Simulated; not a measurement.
# Si₂GeH+ (triplet): correlated methods under varied settings

Aim: run Si₂GeH+ (triplet) at one geometry under a spread of methods and options, and see what each costs and gives.

Computed with an electronic-structure code, Gaussian basis. Level: the settings change from run to run.

18 further runs of the same task are left out: 9 that didn't finish, 9 set aside as unsound or not needed. Runs told in other sessions of the task aren't counted.

### Step 1. The system

The geometry is a PBE0/def2-TZVP stationary point (not a proven minimum) of the parent state, kept for this charge and spin. No spin-orbit coupling is included. The filled d shell of Ge may be among the frozen orbitals whatever the setting's name suggests.

4 atoms, charge 1, spin multiplicity 3.

Atoms are counted from 1 here; the program's logs count them from 0.

Bond lengths: Ge1–Si2 2.208 Å, Ge1–Si3 2.436 Å, Si2–Si3 2.320 Å, Si2–H4 1.492 Å. Angles: Si2–Ge1–Si3 59.7°, Ge1–Si2–Si3 65.0°, Ge1–Si2–H4 166.2°, Si3–Si2–H4 128.8°, Ge1–Si3–Si2 55.3°.

### Step 2. BCCD on UHF/cc-pVDZ

in.yaml

```yaml
crystal:
  periodic: [false, false, false]
  atoms:
    - {symbol: Ge, position_ang: [0.000000, -0.013103, 0.894450]}
    - {symbol: Si, position_ang: [0.000000, 1.131060, -0.994011]}
    - {symbol: Si, position_ang: [0.000000, -1.175645, -1.245854]}
    - {symbol: H, position_ang: [0.000000, 2.186645, -2.048862]}
basis:
  gaussian: {orbitals: cc-pVDZ}
total_charge: 1
magnetization: {spin_polarized: true, initial_magnetization: 2}
correlation: {method: bccd, electrons: outside_noble_gas, diis_vectors: 1}
```

Launch:

```console
$ dft run in.yaml --threads 1 --pin off --events-out ev --progress --plain --max-ram 2393MiB
```

Log:

```text
Functional definition: HF
  name "HF"
  cite "Fock, Z. Phys. 61, 126 (1930) doi:10.1007/BF01340294"
  parent pbe
  exchange = exact_x
  correlation = 0
741 factors; integrals over basis functions are off by at most 1.1e-3 eV
mean field evaluation 1: about -72202.5764 eV, gradient 9.3e0 eV
mean field evaluation 2: about -72202.5858 eV, gradient 9.3e0 eV
mean field evaluation 4: about -72203.6023 eV, gradient 1.6e0 eV
mean field evaluation 8: about -72203.6614 eV, gradient 1.9e-1 eV
mean field evaluation 16: about -72203.5948 eV, gradient 1.6e0 eV
mean field evaluation 32: about -72203.6672 eV, gradient 3.4e-3 eV
mean field evaluation 64: about -72203.1050 eV, gradient 1.1e-2 eV
mean field evaluation 96: about -72203.1040 eV, gradient 2.7e-4 eV
mean field evaluation 128: about -72203.1048 eV, gradient 4.6e-2 eV
mean field evaluation 160: about -72201.5104 eV, gradient 9.6e-1 eV
mean field evaluation 192: about -72201.0996 eV, gradient 2.0e-1 eV
mean field evaluation 224: about -72201.0859 eV, gradient 1.3e0 eV
mean field evaluation 256: about -72201.3814 eV, gradient 8.6e-3 eV
mean field evaluation 288: about -72201.0218 eV, gradient 1.0e0 eV
mean field evaluation 320: about -72201.1701 eV, gradient 5.0e-2 eV
mean field -72203.66718163 eV, -2653.4358275215 hartree, gradient 4.8e-6 eV, S^2 2.054305; 15 other end points of the search recorded, 0 dependent functions left out
determinant -72203.66718163 eV, -2653.4358275215 hartree, with singles and doubles -72210.62518035 eV, -2653.6915292582 hartree
determinant -72203.10400564 eV, -2653.4151311858 hartree, with singles and doubles -72209.79571077 eV, -2653.6610468131 hartree
determinant -72202.64397677 eV, -2653.3982254364 hartree, with singles and doubles -72209.29664245 eV, -2653.6427063908 hartree
determinant -72201.65442545 eV, -2653.3618600960 hartree, with singles and doubles -72207.78567402 eV, -2653.5871793253 hartree
determinant -72201.38149114 eV, -2653.3518299454 hartree, with singles and doubles -72207.66741688 eV, -2653.5828334556 hartree
determinant -72201.13141337 eV, -2653.3426397566 hartree, with singles and doubles -72208.14119662 eV, -2653.6002445396 hartree
24 core orbitals not correlated: weight in the atoms' cores, before any rotation towards them, 1.000 or more for the frozen orbitals, at most 0.000 for the correlated occupied ones
reference -72203.66718163 eV, -2653.4358275215 hartree; 7, 5 occupied and 37, 39 virtual orbitals, 741 factors
second order -6.09560717 eV of doubles, -0.00000000 eV of singles
cycle   1  -6.93403765 eV  change    2.4e-2 eV  update   1.2e-2
cycle   2  -6.93846966 eV  change   -4.4e-3 eV  update   5.2e-3
cycle   3  -6.93778118 eV  change    6.9e-4 eV  update   3.6e-3
cycle   4  -6.93722938 eV  change    5.5e-4 eV  update   2.9e-3
cycle   5  -6.93744888 eV  change   -2.2e-4 eV  update   2.2e-3
cycle   6  -6.93731627 eV  change    1.3e-4 eV  update   1.5e-3
cycle   7  -6.93745849 eV  change   -1.4e-4 eV  update   1.1e-3
cycle   8  -6.93743691 eV  change    2.2e-5 eV  update   9.4e-4
cycle   9  -6.93751779 eV  change   -8.1e-5 eV  update   7.6e-4
cycle  10  -6.93744531 eV  change    7.2e-5 eV  update   5.4e-4
cycle  11  -6.93748433 eV  change   -3.9e-5 eV  update   3.8e-4
cycle  12  -6.93746389 eV  change    2.0e-5 eV  update   3.1e-4
cycle  13  -6.93747263 eV  change   -8.7e-6 eV  update   2.5e-4
cycle  14  -6.93744870 eV  change    2.4e-5 eV  update   1.9e-4
cycle  15  -6.93746285 eV  change   -1.4e-5 eV  update   1.3e-4
cycle  16  -6.93745387 eV  change    9.0e-6 eV  update   1.0e-4
cycle  17  -6.93745629 eV  change   -2.4e-6 eV  update   8.1e-5
cycle  18  -6.93744873 eV  change    7.6e-6 eV  update   6.7e-5
cycle  19  -6.93745342 eV  change   -4.7e-6 eV  update   4.5e-5
cycle  20  -6.93744950 eV  change    3.9e-6 eV  update   3.3e-5
cycle  21  -6.93745047 eV  change   -9.7e-7 eV  update   2.6e-5
cycle  22  -6.93744852 eV  change    1.9e-6 eV  update   2.2e-5
cycle  23  -6.93744949 eV  change   -9.7e-7 eV  update   1.6e-5
cycle  24  -6.93744805 eV  change    1.4e-6 eV  update   1.1e-5
Total energy: -72210.60462968 eV, -2653.6907740351 hartree
```

Wall time 39 s (1 thread of Arm Neoverse V1, shared host).

From the report: ⟨S²⟩ of the determinant 2.054 (pure triplet: 2.00); correlation -6.9374 eV; largest double amplitude 0.08.

### Step 3. CCSD/def2-SVP

in.yaml: that of step 2 with these lines changed.

```diff
@@ -8,5 +8,7 @@
 basis:
-  gaussian: {orbitals: cc-pVDZ}
+  gaussian: {orbitals: def2-SVP}
 total_charge: 1
 magnetization: {spin_polarized: true, initial_magnetization: 2}
-correlation: {method: bccd, electrons: outside_noble_gas, diis_vectors: 1}
+hamiltonian: {xc: {name: r2SCAN}, pseudopotentials: {relativity: scalar}}
+correlation: {method: ccsd, electrons: outside_noble_gas}
+scf: {lower_state_search: light}
```

Same command.

Log:

```text
Functional definition: r2SCAN
  name "r2SCAN"
  cite "Furness, Kaplan, Ning, Perdew & Sun, J. Phys. Chem. Lett. 11, 8208 (2020) doi:10.1021/acs.jpclett.0c02405"
  cite "Furness, Kaplan, Ning, Perdew & Sun, J. Phys. Chem. Lett. 11, 9248 (2020) doi:10.1021/acs.jpclett.0c03077"
  parent r2scan
  parameter k0 = 0.174
  parameter k1 = 0.065
  parameter a1 = 4.9479
  exchange = r2scan_x(k0 = k0, k1 = k1, a1 = a1)
  correlation = r2scan_c
698 factors; integrals over basis functions are off by at most 1.1e-3 eV
mean field evaluation 1: about -72758.9977 eV, gradient 1.8e1 eV
mean field evaluation 2: about -72758.9984 eV, gradient 1.8e1 eV
mean field evaluation 4: about -72760.3203 eV, gradient 1.2e1 eV
mean field evaluation 8: about -72761.6850 eV, gradient 2.9e-1 eV
mean field evaluation 16: about -72761.6848 eV, gradient 2.6e-3 eV
mean field evaluation 32: about -72760.7329 eV, gradient 3.1e-2 eV
mean field evaluation 64: about -72761.6769 eV, gradient 5.3e-1 eV
mean field evaluation 96: about -72761.6824 eV, gradient 2.2e-1 eV
mean field -72761.68477793 eV, -2673.9425959476 hartree, gradient 3.4e-6 eV, S^2 2.013750; 8 other end points of the search recorded, 0 dependent functions left out
24 core orbitals not correlated: weight in the atoms' cores, before any rotation towards them, 0.999 or more for the frozen orbitals, at most 0.000 for the correlated occupied ones
reference -72687.40254803 eV, -2671.2127743490 hartree; 7, 5 occupied and 42, 44 virtual orbitals, 698 factors
second order -6.64041336 eV of doubles, -0.28649935 eV of singles
cycle   1  -7.01567265 eV  change   -9.3e-2 eV  update   9.5e-2
cycle   2  -7.29029419 eV  change   -2.7e-1 eV  update   3.1e-2
cycle   3  -7.35687814 eV  change   -6.7e-2 eV  update   1.3e-2
cycle   4  -7.35906985 eV  change   -2.2e-3 eV  update   3.8e-3
cycle   5  -7.35938090 eV  change   -3.1e-4 eV  update   2.0e-3
cycle   6  -7.35914081 eV  change    2.4e-4 eV  update   9.2e-4
cycle   7  -7.35924023 eV  change   -9.9e-5 eV  update   4.5e-4
cycle   8  -7.35937769 eV  change   -1.4e-4 eV  update   2.3e-4
cycle   9  -7.35934764 eV  change    3.0e-5 eV  update   1.1e-4
cycle  10  -7.35933597 eV  change    1.2e-5 eV  update   5.4e-5
cycle  11  -7.35935343 eV  change   -1.7e-5 eV  update   2.4e-5
cycle  12  -7.35934319 eV  change    1.0e-5 eV  update   9.8e-6
Total energy: -72694.76189122 eV, -2671.4832252230 hartree
Relativity: scalar
```

Run time: 41 s. Hardware: 1 thread of Arm Neoverse V1, shared host.

From the report: ⟨S²⟩ of the determinant 2.014 (pure triplet: 2.00); correlation -7.3593 eV; T1 0.017; largest double amplitude 0.08. The orbitals are Kohn-Sham ones, so correlation energy and T1 don't compare with those on Hartree-Fock orbitals.

### Step 4. BCCD(T) on ROHF/def2-SVP

in.yaml

```yaml
crystal:
  periodic: [false, false, false]
  atoms:
    - {symbol: Ge, position_ang: [0.000000, -0.013103, 0.894450]}
    - {symbol: Si, position_ang: [0.000000, 1.131060, -0.994011]}
    - {symbol: Si, position_ang: [0.000000, -1.175645, -1.245854]}
    - {symbol: H, position_ang: [0.000000, 2.186645, -2.048862]}
basis:
  gaussian: {orbitals: def2-SVP}
total_charge: 1
magnetization: {spin_polarized: false, initial_magnetization: 2}
correlation: {method: bccd_t, electrons: outside_noble_gas}
accuracy: high
```

The command is unchanged.

Log:

```text
Functional definition: HF
  name "HF"
  cite "Fock, Z. Phys. 61, 126 (1930) doi:10.1007/BF01340294"
  parent pbe
  exchange = exact_x
  correlation = 0
1324 factors; integrals over basis functions are off by at most 3.9e-9 eV
mean field evaluation 1: about -72191.0778 eV, gradient 1.1e1 eV
mean field evaluation 2: about -72191.1414 eV, gradient 1.1e1 eV
mean field evaluation 4: about -72191.8394 eV, gradient 1.9e0 eV
mean field evaluation 8: about -72191.8733 eV, gradient 4.0e-1 eV
mean field evaluation 16: about -72191.8822 eV, gradient 9.9e-7 eV
mean field evaluation 32: about -72191.3923 eV, gradient 1.9e-1 eV
mean field evaluation 64: about -72191.5824 eV, gradient 9.5e-1 eV
mean field evaluation 96: about -72191.3923 eV, gradient 1.9e-1 eV
mean field evaluation 128: about -72191.0581 eV, gradient 1.6e0 eV
mean field evaluation 160: about -72191.3927 eV, gradient 4.5e-2 eV
mean field evaluation 192: about -72190.9409 eV, gradient 9.3e-3 eV
mean field evaluation 224: about -72187.9420 eV, gradient 9.2e-2 eV
mean field evaluation 256: about -72188.7233 eV, gradient 7.6e-1 eV
mean field evaluation 288: about -72188.2603 eV, gradient 7.5e0 eV
mean field evaluation 320: about -72188.7326 eV, gradient 2.5e-3 eV
mean field evaluation 352: about -72188.6336 eV, gradient 5.1e-3 eV
mean field evaluation 384: about -72191.3930 eV, gradient 1.8e-2 eV
mean field evaluation 416: about -72189.4199 eV, gradient 4.7e-1 eV
mean field evaluation 448: about -72188.7006 eV, gradient 2.8e0 eV
mean field evaluation 480: about -72188.6298 eV, gradient 2.1e0 eV
mean field evaluation 512: about -72188.8387 eV, gradient 6.6e-1 eV
mean field evaluation 544: about -72188.7324 eV, gradient 1.1e-2 eV
mean field evaluation 576: about -72191.4841 eV, gradient 6.8e0 eV
mean field evaluation 608: about -72190.9117 eV, gradient 1.6e0 eV
mean field evaluation 640: about -72190.1244 eV, gradient 6.0e0 eV
mean field evaluation 672: about -72189.4338 eV, gradient 4.4e-2 eV
mean field evaluation 704: about -72188.8207 eV, gradient 3.1e-2 eV
mean field evaluation 736: about -72188.7306 eV, gradient 2.5e-1 eV
mean field evaluation 768: about -72186.0477 eV, gradient 1.3e1 eV
mean field -72191.88215460 eV, -2653.0027357664 hartree, gradient 2.5e-8 eV, S^2 2.000000; 22 other end points of the search recorded, 0 dependent functions left out
mean field evaluation 800: about -72192.1383 eV, gradient 6.0e-2 eV
mean field evaluation 832: about -72191.9254 eV, gradient 1.2e0 eV
mean field evaluation 864: about -72190.3139 eV, gradient 7.6e0 eV
determinant -72191.88215460 eV, -2653.0027357664 hartree, with singles and doubles -72199.09109651 eV, -2653.2676594952 hartree
determinant -72191.39300939 eV, -2652.9847600114 hartree, with singles and doubles -72198.27656856 eV, -2653.2377261451 hartree
determinant -72190.94085397 eV, -2652.9681436061 hartree, with singles and doubles -72197.79049885 eV, -2653.2198634126 hartree
determinant -72189.58700031 eV, -2652.9183904020 hartree, with singles and doubles -72196.79379766 eV, -2653.1832353195 hartree
determinant -72189.43403229 eV, -2652.9127689308 hartree, with singles and doubles -72196.63174794 eV, -2653.1772801021 hartree
determinant -72188.82082751 eV, -2652.8902340707 hartree, with singles and doubles -72195.77091139 eV, -2653.1456449425 hartree
determinant -72188.80584430 eV, -2652.8896834479 hartree, with singles and doubles -72195.89826994 eV, -2653.1503252827 hartree
determinant -72188.73551173 eV, -2652.8870987738 hartree, with singles and doubles -72195.80972136 eV, -2653.1470711827 hartree
determinant -72188.73264917 eV, -2652.8869935764 hartree, with singles and doubles -72195.80578902 eV, -2653.1469266718 hartree
determinant -72188.63356648 eV, -2652.8833523548 hartree, with singles and doubles -72196.01210344 eV, -2653.1545085868 hartree
24 core orbitals not correlated: weight in the atoms' cores, before any rotation towards them, 1.000 or more for the frozen orbitals, at most 0.000 for the correlated occupied ones
reference -72191.88215460 eV, -2653.0027357664 hartree; 7, 5 occupied and 42, 44 virtual orbitals, 1324 factors
second order -6.34855147 eV of doubles, -0.13156783 eV of singles
cycle   1  -7.20094557 eV  change    8.0e-3 eV  update   1.3e-2
cycle   2  -7.20327733 eV  change   -2.3e-3 eV  update   5.6e-3
cycle   3  -7.20248990 eV  change    7.9e-4 eV  update   3.0e-3
cycle   4  -7.20012304 eV  change    2.4e-3 eV  update   1.8e-3
cycle   5  -7.20109935 eV  change   -9.8e-4 eV  update   9.9e-4
cycle   6  -7.20128943 eV  change   -1.9e-4 eV  update   4.4e-4
cycle   7  -7.20120626 eV  change    8.3e-5 eV  update   2.2e-4
cycle   8  -7.20125485 eV  change   -4.9e-5 eV  update   1.1e-4
cycle   9  -7.20123258 eV  change    2.2e-5 eV  update   5.6e-5
cycle  10  -7.20122896 eV  change    3.6e-6 eV  update   2.7e-5
cycle  11  -7.20123345 eV  change   -4.5e-6 eV  update   1.4e-5
cycle  12  -7.20123182 eV  change    1.6e-6 eV  update   6.8e-6
cycle  13  -7.20123261 eV  change   -7.9e-7 eV  update   3.4e-6
cycle  14  -7.20123296 eV  change   -3.5e-7 eV  update   1.5e-6
cycle  15  -7.20123333 eV  change   -3.7e-7 eV  update   7.9e-7
cycle  16  -7.20123342 eV  change   -8.3e-8 eV  update   4.0e-7
cycle  17  -7.20123339 eV  change    3.1e-8 eV  update   2.0e-7
cycle  18  -7.20123337 eV  change    1.6e-8 eV  update   1.1e-7
cycle  19  -7.20123339 eV  change   -1.6e-8 eV  update   7.6e-8
cycle  20  -7.20123338 eV  change    1.0e-8 eV  update   4.7e-8
cycle  21  -7.20123339 eV  change   -1.8e-8 eV  update   3.6e-8
cycle  22  -7.20123331 eV  change    8.5e-8 eV  update   1.2e-7
cycle  23  -7.20123331 eV  change   -3.2e-9 eV  update   4.8e-8
cycle  24  -7.20123330 eV  change    8.8e-9 eV  update   2.1e-8
cycle  25  -7.20123331 eV  change   -4.1e-9 eV  update   1.1e-8
cycle  26  -7.20123331 eV  change   6.4e-10 eV  update   5.6e-9
cycle  27  -7.20123331 eV  change  -1.2e-10 eV  update   2.5e-9
cycle  28  -7.20123331 eV  change   1.7e-10 eV  update   1.2e-9
perturbative correction -0.48763874 eV, -0.0179203930 hartree
Total energy: -72199.57102664 eV, -2653.2852966022 hartree
```

Run time: 73 s. Hardware: 1 thread of Arm Neoverse V1, shared host; peak memory 0.35 GiB.

From the report: correlation -7.6889 eV; largest double amplitude 0.08.

### Step 5. BCCD on UHF/def2-SVP

in.yaml: that of step 4 with these lines changed.

```diff
@@ -10,4 +10,4 @@
 total_charge: 1
-magnetization: {spin_polarized: false, initial_magnetization: 2}
-correlation: {method: bccd_t, electrons: outside_noble_gas}
-accuracy: high
+magnetization: {spin_polarized: true, initial_magnetization: 2}
+correlation: {method: bccd, electrons: outside_noble_gas}
+output: {forces: true}
```

The command is unchanged.

Log:

```text
Functional definition: HF
  name "HF"
  cite "Fock, Z. Phys. 61, 126 (1930) doi:10.1007/BF01340294"
  parent pbe
  exchange = exact_x
  correlation = 0
701 factors; integrals over basis functions are off by at most 1.1e-3 eV
mean field evaluation 1: about -72191.1249 eV, gradient 9.0e0 eV
mean field evaluation 2: about -72191.1260 eV, gradient 9.0e0 eV
mean field evaluation 4: about -72192.0730 eV, gradient 1.6e0 eV
mean field evaluation 8: about -72192.1340 eV, gradient 1.6e-1 eV
mean field evaluation 16: about -72191.1248 eV, gradient 9.0e0 eV
mean field evaluation 32: about -72192.1383 eV, gradient 7.2e-3 eV
mean field evaluation 64: about -72191.5750 eV, gradient 5.1e-3 eV
mean field evaluation 96: about -72192.1373 eV, gradient 1.5e-1 eV
mean field evaluation 128: about -72191.5748 eV, gradient 1.8e-2 eV
mean field evaluation 160: about -72191.1381 eV, gradient 1.9e-1 eV
mean field evaluation 192: about -72190.1066 eV, gradient 2.4e0 eV
mean field evaluation 224: about -72189.5570 eV, gradient 1.3e0 eV
mean field evaluation 256: about -72189.7283 eV, gradient 1.0e0 eV
mean field evaluation 288: about -72189.5924 eV, gradient 2.2e-1 eV
mean field evaluation 320: about -72189.6086 eV, gradient 1.1e0 eV
mean field evaluation 352: about -72189.9115 eV, gradient 1.7e-2 eV
mean field -72192.13831529 eV, -2653.0121494982 hartree, gradient 2.3e-6 eV, S^2 2.056027; 19 other end points of the search recorded, 0 dependent functions left out
determinant -72192.13831529 eV, -2653.0121494982 hartree, with singles and doubles -72199.10599251 eV, -2653.2682069130 hartree
determinant -72191.57485398 eV, -2652.9914426769 hartree, with singles and doubles -72198.28248183 eV, -2653.2379434538 hartree
determinant -72191.13265923 eV, -2652.9751923195 hartree, with singles and doubles -72197.79617585 eV, -2653.2200720385 hartree
determinant -72190.14144990 eV, -2652.9387660485 hartree, with singles and doubles -72196.27514891 eV, -2653.1641753294 hartree
determinant -72189.91152460 eV, -2652.9303164494 hartree, with singles and doubles -72196.81043771 eV, -2653.1838468299 hartree
determinant -72189.84195057 eV, -2652.9277596510 hartree, with singles and doubles -72196.14655577 eV, -2653.1594496189 hartree
determinant -72189.64542468 eV, -2652.9205374579 hartree, with singles and doubles -72196.02000596 eV, -2653.1547989990 hartree
determinant -72189.62505825 eV, -2652.9197890055 hartree, with singles and doubles -72196.62532076 eV, -2653.1770439075 hartree
24 core orbitals not correlated: weight in the atoms' cores, before any rotation towards them, 1.000 or more for the frozen orbitals, at most 0.000 for the correlated occupied ones
reference -72192.13831529 eV, -2653.0121494982 hartree; 7, 5 occupied and 42, 44 virtual orbitals, 701 factors
second order -6.11667261 eV of doubles, -0.00000000 eV of singles
cycle   1  -6.94417313 eV  change    2.4e-2 eV  update   1.2e-2
cycle   2  -6.94870017 eV  change   -4.5e-3 eV  update   5.4e-3
cycle   3  -6.94813911 eV  change    5.6e-4 eV  update   3.8e-3
cycle   4  -6.94585244 eV  change    2.3e-3 eV  update   2.6e-3
cycle   5  -6.94771959 eV  change   -1.9e-3 eV  update   1.2e-3
cycle   6  -6.94785042 eV  change   -1.3e-4 eV  update   4.3e-4
cycle   7  -6.94777988 eV  change    7.1e-5 eV  update   2.0e-4
cycle   8  -6.94778292 eV  change   -3.0e-6 eV  update   9.4e-5
cycle   9  -6.94774505 eV  change    3.8e-5 eV  update   4.4e-5
cycle  10  -6.94773694 eV  change    8.1e-6 eV  update   2.0e-5
cycle  11  -6.94773799 eV  change   -1.0e-6 eV  update   1.0e-5
cycle  12  -6.94773489 eV  change    3.1e-6 eV  update   5.0e-6
cycle  13  -6.94773533 eV  change   -4.5e-7 eV  update   2.2e-6
cycle  14  -6.94773525 eV  change    8.2e-8 eV  update   9.9e-7
cycle  15  -6.94773519 eV  change    5.9e-8 eV  update   5.3e-7
cycle  16  -6.94773525 eV  change   -5.5e-8 eV  update   3.0e-7
cycle  17  -6.94773536 eV  change   -1.1e-7 eV  update   1.7e-7
the calculation of the forces begins
mean field evaluation 384: about -72192.1374 eV, gradient 7.6e-3 eV
Total energy: -72199.08605065 eV, -2653.2674740632 hartree
Atom 0 at     0.000000    -0.013103     0.894450 Å, force    -0.000000    -1.220210     1.628031 eV/Å
Atom 1 at     0.000000     1.131060    -0.994011 Å, force     0.000000     0.634930    -2.342500 eV/Å
Atom 2 at     0.000000    -1.175645    -1.245854 Å, force     0.000000     0.591965     0.397883 eV/Å
Atom 3 at     0.000000     2.186645    -2.048862 Å, force    -0.000000    -0.006686     0.316586 eV/Å
Dipole moment:     0.000000     0.094157    -0.472831 e Å
```

Run time: 55 s. Hardware: 1 thread of Arm Neoverse V1, shared host; peak memory 0.31 GiB.

From the report: ⟨S²⟩ of the determinant 2.056 (pure triplet: 2.00); correlation -6.9477 eV; largest double amplitude 0.08.

### Step 6. All runs side by side

Where basis and cores are those of an earlier UCCSDT(Q)/cc-pVDZ run (-72211.1689 eV), and the records show the same count of frozen orbitals and kind of state, the miss against it is given; a blank cell means that this couldn't be shown.

```
                                             level         correlated  functions  energy (eV)  from UCCSDT(Q) (meV)  time
                               BCCD on UHF/cc-pVDZ  outside noble gas         68  -72210.6046                 564.3  39 s
CCSD/def2-SVP (on r2SCAN orbitals, relativity set)  outside noble gas         73  -72694.7619                        41 s
                          BCCD(T) on ROHF/def2-SVP  outside noble gas         73  -72199.5710                        73 s
                              BCCD on UHF/def2-SVP  outside noble gas         73  -72199.0861                        55 s
```

### Step 7. Summary of results

| quantity | value |
| --- | --- |
| runs | 4 |
| quickest | BCCD on UHF/cc-pVDZ, 39 s |
| slowest | BCCD(T) on ROHF/def2-SVP, 73 s |

**Reading.** Total energies in different bases, with other cores or another treatment of relativity can't be set against each other. «valence» and «outside noble gas» are the program's key words; the logs give how many orbitals each freezes, and for Ga to Kr the 3d shell needn't follow the word's plain sense. The times lie within a factor of two.
